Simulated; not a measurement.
# C2H8AlFSi: single points with varied inputs, part 2 of 2

Gaussian basis; the settings change from run to run. Earlier steps stand in the parts before.

## (6) HF/6-31++G**

Options: atoms shaken by 0.08 Å, the search for lower states set to light.

File in.yaml:

```yaml
crystal:
  periodic: [false, false, false]
  atoms:
    - {symbol: C, position_ang: [-1.799129, -0.419662, -0.134608]}
    - {symbol: Si, position_ang: [-0.059303, -1.071790, -0.083390]}
    - {symbol: C, position_ang: [1.094299, 0.022862, 0.569328]}
    - {symbol: Al, position_ang: [1.208864, 1.870134, -0.550969]}
    - {symbol: F, position_ang: [2.461163, 2.049218, -1.349880]}
    - {symbol: H, position_ang: [-1.931699, 0.541600, -0.352078]}
    - {symbol: H, position_ang: [-2.755188, -1.226581, -0.344955]}
    - {symbol: H, position_ang: [-2.062700, -0.427300, 1.048807]}
    - {symbol: H, position_ang: [0.152629, -1.409461, -1.490574]}
    - {symbol: H, position_ang: [-0.135997, -2.429847, 0.560678]}
    - {symbol: H, position_ang: [0.981080, 0.093344, 1.742556]}
    - {symbol: H, position_ang: [2.174439, -0.387677, 0.465196]}
    - {symbol: H, position_ang: [0.429872, 2.951581, -0.043839]}
basis:
  gaussian: {orbitals: "6-31++G**"}
hamiltonian: {xc: {name: HF}}
scf: {lower_state_search: light}
```

Launch:

```bash
dft run in.yaml --threads 4 --pin off --events-out ev --progress --plain --max-ram 10444MiB
```

The program printed:

```text
Functional definition: HF
  name "HF"
  cite "Fock, Z. Phys. 61, 126 (1930) doi:10.1007/BF01340294"
  parent pbe
  exchange = exact_x
  correlation = 0
1738 factors; their error is unknown
mean field evaluation 1: about -19331.7510 eV, gradient 4.7e1 eV
mean field evaluation 2: about -19335.9819 eV, gradient 2.5e1 eV
mean field evaluation 4: about -19337.2902 eV, gradient 1.0e0 eV
mean field evaluation 8: about -19337.8590 eV, gradient 6.4e-1 eV
mean field -19337.85944543 eV, -710.6532269477 hartree, gradient 2.8e-5 eV, S^2 0.000000; 0 other end points of the search recorded, 0 dependent functions left out
reference -19337.85944543 eV, -710.6532269477 hartree; 28, 28 occupied and 123, 123 virtual orbitals, 1738 factors
Total energy: -19337.85944543 eV, -710.6532269477 hartree
```

It took 0.7 s on 4 threads of Arm Neoverse V1, shared host.

## (7) B97M-V/aug-cc-pVDZ

This run has charge +1, multiplicity 2, restricted open-shell orbitals.

File in.yaml:

```yaml
crystal:
  periodic: [false, false, false]
  atoms:
    - {symbol: C, position_ang: [-1.822874, -0.456526, 0.006345]}
    - {symbol: Si, position_ang: [-0.092258, -1.150591, -0.167639]}
    - {symbol: C, position_ang: [1.172067, 0.002156, 0.590174]}
    - {symbol: Al, position_ang: [1.284757, 1.738476, -0.250213]}
    - {symbol: F, position_ang: [2.479624, 1.996187, -1.362909]}
    - {symbol: H, position_ang: [-1.924718, 0.507763, -0.499264]}
    - {symbol: H, position_ang: [-2.559459, -1.137975, -0.425366]}
    - {symbol: H, position_ang: [-2.078314, -0.309068, 1.058851]}
    - {symbol: H, position_ang: [0.220051, -1.333859, -1.615327]}
    - {symbol: H, position_ang: [-0.036134, -2.496322, 0.471439]}
    - {symbol: H, position_ang: [0.911335, 0.132097, 1.647922]}
    - {symbol: H, position_ang: [2.155429, -0.478731, 0.542184]}
    - {symbol: H, position_ang: [0.310896, 2.951596, 0.018702]}
basis:
  gaussian: {orbitals: aug-cc-pVDZ}
total_charge: 1
magnetization: {spin_polarized: false, initial_magnetization: 1}
hamiltonian: {xc: {name: B97M-V}}
```

The command is unchanged.

The program printed:

```text
Functional definition: B97M-V
  name "B97M-V"
  cite "Mardirossian & Head-Gordon, J. Chem. Phys. 142, 074111 (2015) doi:10.1063/1.4907719"
  cite "Becke, J. Chem. Phys. 107, 8554 (1997) doi:10.1063/1.475007"
  cite "Vydrov & Van Voorhis, J. Chem. Phys. 133, 244103 (2010) doi:10.1063/1.3521275"
  # Of w^i u^j: cxij and so on, Table III.
  parameter cx00 = 1.000
  parameter cx01 = 1.308
  parameter cx02 = 1.901
  parameter cx10 = 0.416
  parameter cx11 = 3.070
  parameter css00 = 1.000
  parameter css02 = -1.855
  parameter css10 = -5.668
  parameter css32 = -20.497
  parameter css42 = -20.364
  parameter cos00 = 1.000
  parameter cos01 = 1.573
  parameter cos03 = -6.298
  parameter cos10 = 2.535
  parameter cos32 = -6.427
  parameter b = 6.0
  parameter c = 0.01
  gx(w, u) = cx00 + cx01*u + cx02*u^2 + (cx10 + cx11*u)*w
  gss(w, u) = css00 + css02*u^2 + css10*w + (css32*w^3 + css42*w^4)*u^2
  gos(w, u) = cos00 + cos01*u + cos03*u^3 + cos10*w + cos32*w^3*u^2
  exchange = spin_sum(e_x_unif_s*gx(b97_w, b97_u_x))
  correlation = spin_sum(e_c_pw_mod_same_spin*gss(b97_w, b97_u_same))
      + integral(e_c_pw_mod_opposite_spin*gos(b97_w_opposite, b97_u_opposite)) + vv10(b, c)
1825 factors; their error is unknown
mean field evaluation 1: about -19355.7458 eV, gradient 1.1e2 eV
mean field evaluation 2: about -19234.3440 eV, gradient 2.2e2 eV
mean field evaluation 4: about -19378.8838 eV, gradient 3.4e1 eV
mean field evaluation 8: about -19384.2567 eV, gradient 4.4e0 eV
mean field evaluation 16: about -19381.9546 eV, gradient 1.8e1 eV
mean field evaluation 32: about -19382.8254 eV, gradient 1.1e1 eV
mean field evaluation 64: about -19352.7436 eV, gradient 6.4e1 eV
mean field evaluation 96: about -19372.2438 eV, gradient 1.6e1 eV
mean field -19384.31592377 eV, -712.3604710374 hartree, gradient 1.0e-5 eV, S^2 0.750000; 10 other end points of the search recorded, 0 dependent functions left out
reference -19384.31602805 eV, -712.3604748695 hartree; 28, 27 occupied and 167, 168 virtual orbitals, 1825 factors
Total energy: -19384.31602805 eV, -712.3604748695 hartree
```

Run time: 70 s. Hardware: 4 threads of Arm Neoverse V1, shared host; peak memory 0.75 GiB.

## (8) B2GP-PLYP/6-31++G**

Set apart from the defaults: a point charge of 0.50 e beside it.

Changes to in.yaml since step 7:

```diff
@@ -17,5 +17,3 @@
 basis:
-  gaussian: {orbitals: aug-cc-pVDZ}
-total_charge: 1
-magnetization: {spin_polarized: false, initial_magnetization: 1}
-hamiltonian: {xc: {name: B97M-V}}
+  gaussian: {orbitals: "6-31++G**", point_charges: [{charge: 0.50, position_ang: [6.673, 0.996, 0.568]}]}
+hamiltonian: {xc: {name: B2GP-PLYP}}
```

The command is unchanged.

The program printed:

```text
Functional definition: B2GP-PLYP
  name "B2GP-PLYP"
  cite "Karton, Tarnopolsky, Lamère, Schatz & Martin, J. Phys. Chem. A 112, 12868 (2008) doi:10.1021/jp801805p"
  cite "Becke, Phys. Rev. A 38, 3098 (1988) doi:10.1103/PhysRevA.38.3098"
  cite "Lee, Yang & Parr, Phys. Rev. B 37, 785 (1988) doi:10.1103/PhysRevB.37.785"
  parameter a = 0.65
  parameter c = 0.36
  exchange = (1 - a)*b88_x + a*exact_x
  correlation = (1 - c)*lyp_c + c*(mp2_os + mp2_ss)
1316 factors; integrals over basis functions are off by at most 1.5e-3 eV
mean field evaluation 1: about -19367.9362 eV, gradient 6.1e1 eV
mean field evaluation 2: about -19367.9809 eV, gradient 6.1e1 eV
mean field evaluation 4: about -19375.8821 eV, gradient 4.7e0 eV
mean field evaluation 8: about -19375.9304 eV, gradient 2.4e-1 eV
mean field evaluation 16: about -19375.9306 eV, gradient 6.1e-5 eV
mean field -19375.93055944 eV, -712.0523145821 hartree, gradient 3.0e-6 eV, S^2 0.000000; 0 other end points of the search recorded, 0 dependent functions left out
13 core orbitals not correlated: weight in the atoms' cores, before any rotation towards them, 1.000 or more for the frozen orbitals, at most 0.000 for the correlated occupied ones
reference -19375.93074930 eV, -712.0523215590 hartree; 15, 15 occupied and 123, 123 virtual orbitals, 1316 factors
second order -19.88408393 eV of doubles, -0.00000000 eV of singles
Total energy: -19383.08901951 eV, -712.3153831374 hartree
```

Wall time 3.7 s (4 threads of Arm Neoverse V1, shared host).

## (9) RPBE/pcseg-2

Changes to in.yaml since step 8:

```diff
@@ -17,3 +17,3 @@
 basis:
-  gaussian: {orbitals: "6-31++G**", point_charges: [{charge: 0.50, position_ang: [6.673, 0.996, 0.568]}]}
-hamiltonian: {xc: {name: B2GP-PLYP}}
+  gaussian: {orbitals: pcseg-2}
+hamiltonian: {xc: {name: RPBE}}
```

The command is unchanged.

The program printed:

```text
Functional definition: RPBE
  name "RPBE"
  cite "Hammer, Hansen & Nørskov, Phys. Rev. B 59, 7413 (1999) doi:10.1103/PhysRevB.59.7413"
  cite "Perdew, Burke & Ernzerhof, Phys. Rev. Lett. 77, 3865 (1996) doi:10.1103/PhysRevLett.77.3865"
  parameter kappa = 0.804
  parameter beta = 0.06672455060314922
  exchange = rpbe_x(kappa = kappa, mu = beta*pi^2/3)
  correlation = pbe_c(beta = beta)
1409 factors; their error is unknown
mean field evaluation 1: about -19380.2433 eV, gradient 9.5e1 eV
mean field evaluation 2: about -19340.3342 eV, gradient 1.5e2 eV
mean field evaluation 4: about -19399.2950 eV, gradient 1.6e1 eV
mean field evaluation 8: about -19399.7553 eV, gradient 1.1e-1 eV
mean field evaluation 16: about -19399.6934 eV, gradient 3.9e-4 eV
mean field -19399.69335545 eV, -712.9255812283 hartree, gradient 5.8e-5 eV, S^2 0.000000; 0 other end points of the search recorded, 0 dependent functions left out
reference -19399.69342447 eV, -712.9255837649 hartree; 28, 28 occupied and 242, 242 virtual orbitals, 1409 factors
Total energy: -19399.69342447 eV, -712.9255837649 hartree
```

It took 2.7 s on 4 threads of Arm Neoverse V1, shared host.

## (10) PBE0-DH/def2-mTZVP

Set apart from the defaults: unrestricted orbitals, coordinates scaled by 0.96, density fitting with cc-pVTZ-jkfit, a grid of angular degree 23, finite nuclei.

File in.yaml:

```yaml
crystal:
  periodic: [false, false, false]
  atoms:
    - {symbol: C, position_ang: [-1.749959, -0.438265, 0.006091]}
    - {symbol: Si, position_ang: [-0.088568, -1.104568, -0.160934]}
    - {symbol: C, position_ang: [1.125184, 0.002070, 0.566567]}
    - {symbol: Al, position_ang: [1.233367, 1.668937, -0.240205]}
    - {symbol: F, position_ang: [2.380439, 1.916340, -1.308393]}
    - {symbol: H, position_ang: [-1.847729, 0.487453, -0.479293]}
    - {symbol: H, position_ang: [-2.457081, -1.092456, -0.408352]}
    - {symbol: H, position_ang: [-1.995182, -0.296705, 1.016497]}
    - {symbol: H, position_ang: [0.211249, -1.280505, -1.550714]}
    - {symbol: H, position_ang: [-0.034689, -2.396470, 0.452581]}
    - {symbol: H, position_ang: [0.874881, 0.126813, 1.582005]}
    - {symbol: H, position_ang: [2.069212, -0.459582, 0.520497]}
    - {symbol: H, position_ang: [0.298460, 2.833533, 0.017954]}
basis:
  gaussian: {orbitals: def2-mTZVP, fitting: {mean_field: cc-pVTZ-jkfit}, final_grid: {core_spheres: 8, valence_spheres: 7, degree: 23}, nuclear_model: gaussian}
magnetization: {spin_polarized: true, initial_magnetization: 0}
hamiltonian: {xc: {name: PBE0-DH}}
output: {forces: true}
```

Launched as before.

The program printed:

```text
Functional definition: PBE0-DH
  name "PBE0-DH"
  cite "Brémond & Adamo, J. Chem. Phys. 135, 024106 (2011) doi:10.1063/1.3604569"
  cite "Perdew, Burke & Ernzerhof, Phys. Rev. Lett. 77, 3865 (1996) doi:10.1103/PhysRevLett.77.3865"
  parameter a = 1/2
  parameter c = 1/8
  exchange = (1 - a)*pbe_x + a*exact_x
  correlation = (1 - c)*pbe_c + c*(mp2_os + mp2_ss)
719 factors; integrals over basis functions are off by at most 1.9e-1 eV
mean field evaluation 1: about -19375.2257 eV, gradient 4.6e1 eV
mean field evaluation 2: about -19375.2261 eV, gradient 4.6e1 eV
mean field evaluation 4: about -19383.5114 eV, gradient 4.2e0 eV
mean field evaluation 8: about -19383.5630 eV, gradient 2.1e-1 eV
mean field evaluation 16: about -19383.5632 eV, gradient 6.6e-6 eV
mean field -19383.56319716 eV, -712.3328088445 hartree, gradient 6.6e-6 eV, S^2 0.000000; 0 other end points of the search recorded, 0 dependent functions left out
13 core orbitals not correlated: weight in the atoms' cores, before any rotation towards them, 1.000 or more for the frozen orbitals, at most 0.000 for the correlated occupied ones
reference -19383.56322019 eV, -712.3328096910 hartree; 15, 15 occupied and 97, 97 virtual orbitals, 719 factors
second order -20.27076348 eV of doubles, -0.00000000 eV of singles
the calculation of the forces begins
Total energy: -19386.09706563 eV, -712.4259267932 hartree
Atom 0 at    -1.749959    -0.438265     0.006091 Å, force     0.032954    -0.020615    -0.041858 eV/Å
Atom 1 at    -0.088568    -1.104568    -0.160934 Å, force     0.208875    -0.506939    -0.158769 eV/Å
Atom 2 at     1.125184     0.002070     0.566567 Å, force    -0.000747     0.249040    -0.119436 eV/Å
Atom 3 at     1.233367     1.668937    -0.240205 Å, force    -0.866907     0.210880     0.747255 eV/Å
Atom 4 at     2.380439     1.916340    -1.308393 Å, force     1.677506     0.377008    -1.577683 eV/Å
Atom 5 at    -1.847729     0.487453    -0.479293 Å, force    -0.231481     1.356267    -0.695647 eV/Å
Atom 6 at    -2.457081    -1.092456    -0.408352 Å, force    -1.109175    -0.916361    -0.589098 eV/Å
Atom 7 at    -1.995182    -0.296705     1.016497 Å, force    -0.430804     0.225978     1.471242 eV/Å
Atom 8 at     0.211249    -1.280505    -1.550714 Å, force     0.240529    -0.172437    -1.165834 eV/Å
Atom 9 at    -0.034689    -2.396470     0.452581 Å, force     0.036319    -1.100336     0.480528 eV/Å
Atom 10 at     0.874881     0.126813     1.582005 Å, force    -0.307814     0.155996     1.485550 eV/Å
Atom 11 at     2.069212    -0.459582     0.520497 Å, force     1.393267    -0.643491    -0.014882 eV/Å
Atom 12 at     0.298460     2.833533     0.017954 Å, force    -0.642521     0.785012     0.178634 eV/Å
Dipole moment:    -0.216271    -0.078244     0.351804 e Å
```

Wall time 4.4 s (4 threads of Arm Neoverse V1, shared host).

Largest force 2.334 eV/Å, dipole 2.02 D, ⟨S²⟩ 0.000.

## (11) The runs in one table

```
              level  charge  multiplicity               geometry  functions  energy (eV)    time
       HSE06/6-31G*       0             1                relaxed         99   -19384.940   1.6 s
          HF/STO-3G       0             1                relaxed         41   -19108.017  0.25 s
     B97M-V/pcseg-2       0             1                 shaken        270   -19396.280    11 s
 PBE-QIDH/def2-SVPD       0             1                 shaken        175   -19362.255     7 s
       HF/6-31++G**       0             1                 shaken        151   -19337.859   0.7 s
 B97M-V/aug-cc-pVDZ       1             2                relaxed        195   -19384.316    70 s
B2GP-PLYP/6-31++G**       0             1  relaxed, point charge        151   -19383.089   3.7 s
       RPBE/pcseg-2       0             1                relaxed        270   -19399.693   2.7 s
 PBE0-DH/def2-mTZVP       0             1                 scaled        125   -19386.097   4.4 s
```

## (12) Results

What follows sums up all 2 parts.

| quantity | value |
| --- | --- |
| runs | 9 |
| quickest | HF/STO-3G, 0.25 s |
| slowest | B97M-V/aug-cc-pVDZ, 70 s |
| spread of total energies, same state and geometry | 291.7 eV |

In words: Run time spans a factor of 280, from HF/STO-3G to B97M-V/aug-cc-pVDZ. The jobs differ in tasks and options as well as level. The totals spread over 292 eV; they can't be compared across methods or bases. At the PBE0-D4/def2-TZVP geometry and in the same state, the sound runs without point charges leave forces up to 2.39 eV/Å (HF/STO-3G), against 35.0 eV/Å where the atoms were moved.
